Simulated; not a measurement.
# C₂H₁₀BClOSi: single points with varied inputs, part 2 of 2

Gaussian basis; the settings change from run to run. Earlier steps stand in the parts before.

## 9. SVWN5/def2-TZVPD

Set apart from the defaults: a grid of angular degree 11.

in.yaml

```yaml
crystal:
  periodic: [false, false, false]
  atoms:
    - {symbol: C, position_ang: [-1.157566, -0.987987, -0.301758]}
    - {symbol: B, position_ang: [0.166619, -0.592699, 0.480806]}
    - {symbol: C, position_ang: [1.477987, -1.454436, 0.255076]}
    - {symbol: Cl, position_ang: [-0.140459, -0.219088, 2.287094]}
    - {symbol: O, position_ang: [0.582516, 0.945879, -0.104823]}
    - {symbol: Si, position_ang: [-0.596310, 2.127445, -0.458439]}
    - {symbol: H, position_ang: [-1.482263, -1.971420, 0.049758]}
    - {symbol: H, position_ang: [-2.005821, -0.316336, -0.129528]}
    - {symbol: H, position_ang: [-0.994920, -1.072539, -1.381268]}
    - {symbol: H, position_ang: [1.714283, -1.566758, -0.807997]}
    - {symbol: H, position_ang: [1.331702, -2.458035, 0.664234]}
    - {symbol: H, position_ang: [2.358896, -1.042154, 0.758946]}
    - {symbol: H, position_ang: [1.329446, 1.249566, 0.424682]}
    - {symbol: H, position_ang: [-1.137393, 1.781873, -1.785820]}
    - {symbol: H, position_ang: [-1.634208, 2.155620, 0.588938]}
    - {symbol: H, position_ang: [0.164492, 3.398467, -0.495901]}
basis:
  gaussian: {orbitals: def2-TZVPD, final_grid: {core_spheres: 5, valence_spheres: 4, degree: 11}}
hamiltonian: {xc: {name: SVWN5}}
output: {forces: true}
```

Launch:

```console
dft run in.yaml --threads 4 --pin off --events-out ev --progress --plain --max-ram 11315MiB
```

Output, shortened:

```text
Functional definition: SVWN5
  name "SVWN5"
  cite "Dirac, Proc. Camb. Phil. Soc. 26, 376 (1930) doi:10.1017/S0305004100016108"
  cite "Slater, Phys. Rev. 81, 385 (1951) doi:10.1103/PhysRev.81.385"
  cite "Vosko, Wilk & Nusair, Can. J. Phys. 58, 1200 (1980) doi:10.1139/p80-159"
[...]
1762 factors; their error is unknown
[...]
mean field -25250.47357262 eV, -927.9377884079 hartree, gradient 6.2e-5 eV, S^2 0.000000; 0 other end points of the search recorded, 0 dependent functions left out
[...]
reference -25250.47365428 eV, -927.9377914092 hartree; 33, 33 occupied and 297, 297 virtual orbitals, 1762 factors
Total energy: -25250.47365428 eV, -927.9377914092 hartree
Atom 0 at    -1.157566    -0.987987    -0.301758 Å, force     0.440118     0.239757     0.204664 eV/Å
Atom 1 at     0.166619    -0.592699     0.480806 Å, force     0.099751    -0.017078    -0.140591 eV/Å
[...]
Atom 6 at    -1.482263    -1.971420     0.049758 Å, force    -0.059565    -0.203847     0.195891 eV/Å
Atom 7 at    -2.005821    -0.316336    -0.129528 Å, force    -0.164107     0.224004     0.177287 eV/Å
Atom 8 at    -0.994920    -1.072539    -1.381268 Å, force     0.045323    -0.087493    -0.414496 eV/Å
Atom 9 at     1.714283    -1.566758    -0.807997 Å, force     0.155060     0.061639    -0.257504 eV/Å
Atom 10 at     1.331702    -2.458035     0.664234 Å, force    -0.023398    -0.370679     0.074702 eV/Å
Atom 11 at     2.358896    -1.042154     0.758946 Å, force     0.247150     0.041349     0.224392 eV/Å
Atom 12 at     1.329446     1.249566     0.424682 Å, force     0.571886     0.134767     0.431034 eV/Å
Atom 13 at    -1.137393     1.781873    -1.785820 Å, force    -0.059606    -0.065946    -0.174892 eV/Å
Atom 14 at    -1.634208     2.155620     0.588938 Å, force    -0.142917    -0.126306     0.143784 eV/Å
Atom 15 at     0.164492     3.398467    -0.495901 Å, force     0.083616     0.133903    -0.023099 eV/Å
Dipole moment:     0.126407     0.616906    -0.538680 e Å
```

Wall time 2.1 s (4 threads of Arm Neoverse V2, shared host); peak memory 0.62 GiB.

Largest force 0.968 eV/Å, dipole 3.98 D.

## 10. B3LYP/ANO-RCC-VTZP

This run has a grid of angular degree 47, D4 dispersion.

in.yaml: that of step 9 with these lines changed.

```diff
@@ -20,4 +20,3 @@
 basis:
-  gaussian: {orbitals: def2-TZVPD, final_grid: {core_spheres: 5, valence_spheres: 4, degree: 11}}
-hamiltonian: {xc: {name: SVWN5}}
-output: {forces: true}
+  gaussian: {orbitals: ANO-RCC-VTZP, final_grid: {core_spheres: 20, valence_spheres: 16, degree: 47}}
+hamiltonian: {xc: {name: B3LYP}, dispersion: d4}
```

Launched as before.

Output, shortened:

```text
Functional definition: B3LYP
  name "B3LYP"
  cite "Stephens, Devlin, Chabalowski & Frisch, J. Phys. Chem. 98, 11623 (1994) doi:10.1021/j100096a001"
  cite "Becke, Phys. Rev. A 38, 3098 (1988) doi:10.1103/PhysRevA.38.3098"
  cite "Lee, Yang & Parr, Phys. Rev. B 37, 785 (1988) doi:10.1103/PhysRevB.37.785"
  cite "Vosko, Wilk & Nusair, Can. J. Phys. 58, 1200 (1980) doi:10.1139/p80-159"
[...]
2201 factors; their error is unknown
[...]
mean field -25425.56361566 eV, -934.3722288096 hartree, gradient 7.5e-5 eV, S^2 0.000000; 0 other end points of the search recorded, 0 dependent functions left out
reference -25425.56398058 eV, -934.3722422200 hartree; 33, 33 occupied and 295, 295 virtual orbitals, 2201 factors
Total energy: -25426.22720229 eV, -934.3966151685 hartree
Relativity: scalar
```

It took 17 s on 4 threads of Arm Neoverse V2, shared host; peak memory 1.2 GiB.

## 11. All runs side by side

```
               level  charge  multiplicity               geometry  functions  energy (eV)   time
 revPBE0/def2-mTZVPP       0             1  relaxed, point charge        185   -25360.666  3.6 s
r2SCAN50/def2-mTZVPP       0             1                 shaken        185   -25355.425  4.3 s
rPW86-PBE/def2-mTZVP       0             1                relaxed        155   -25387.715  5.5 s
 revPBE/x2c-TZVPPall       0             1                 scaled        348   -25418.133   42 s
   CAM-B3LYP/pcseg-2       0             1                 shaken        328   -25364.069    9 s
       wPBEh/cc-pVDZ       0             3                relaxed        142   -25344.831   20 s
          B97/STO-3G       0             1                relaxed         48   -25070.287    2 s
    SVWN5/def2-TZVPD       0             1                relaxed        330   -25250.474  2.1 s
  B3LYP/ANO-RCC-VTZP       0             1                relaxed        328   -25426.227   17 s
```

## 12. What came out

This closing draws on all 2 parts.

```
                                         quantity                      value
                                             runs                          9
                                         quickest            B97/STO-3G, 2 s
                                          slowest  revPBE/x2c-TZVPPall, 42 s
spread of total energies, same state and geometry                   355.9 eV
                  dipole, same state and geometry             3.98 to 5.65 D
```

**Reading.** Run time spans a factor of 20, from B97/STO-3G to revPBE/x2c-TZVPPall. The jobs differ in tasks and options as well as level. The totals spread over 356 eV; they can't be compared across methods or bases. Some of these runs are scalar-relativistic and others not, which shifts the totals of all-electron atoms past neon by several eV an atom and more; core potentials, where a basis has them, take the core out of the total altogether. At the PBE0-D4/def2-TZVP geometry and in the same state, the sound runs without point charges leave forces up to 3.42 eV/Å (B97/STO-3G), against 4.7 eV/Å where the atoms were moved.
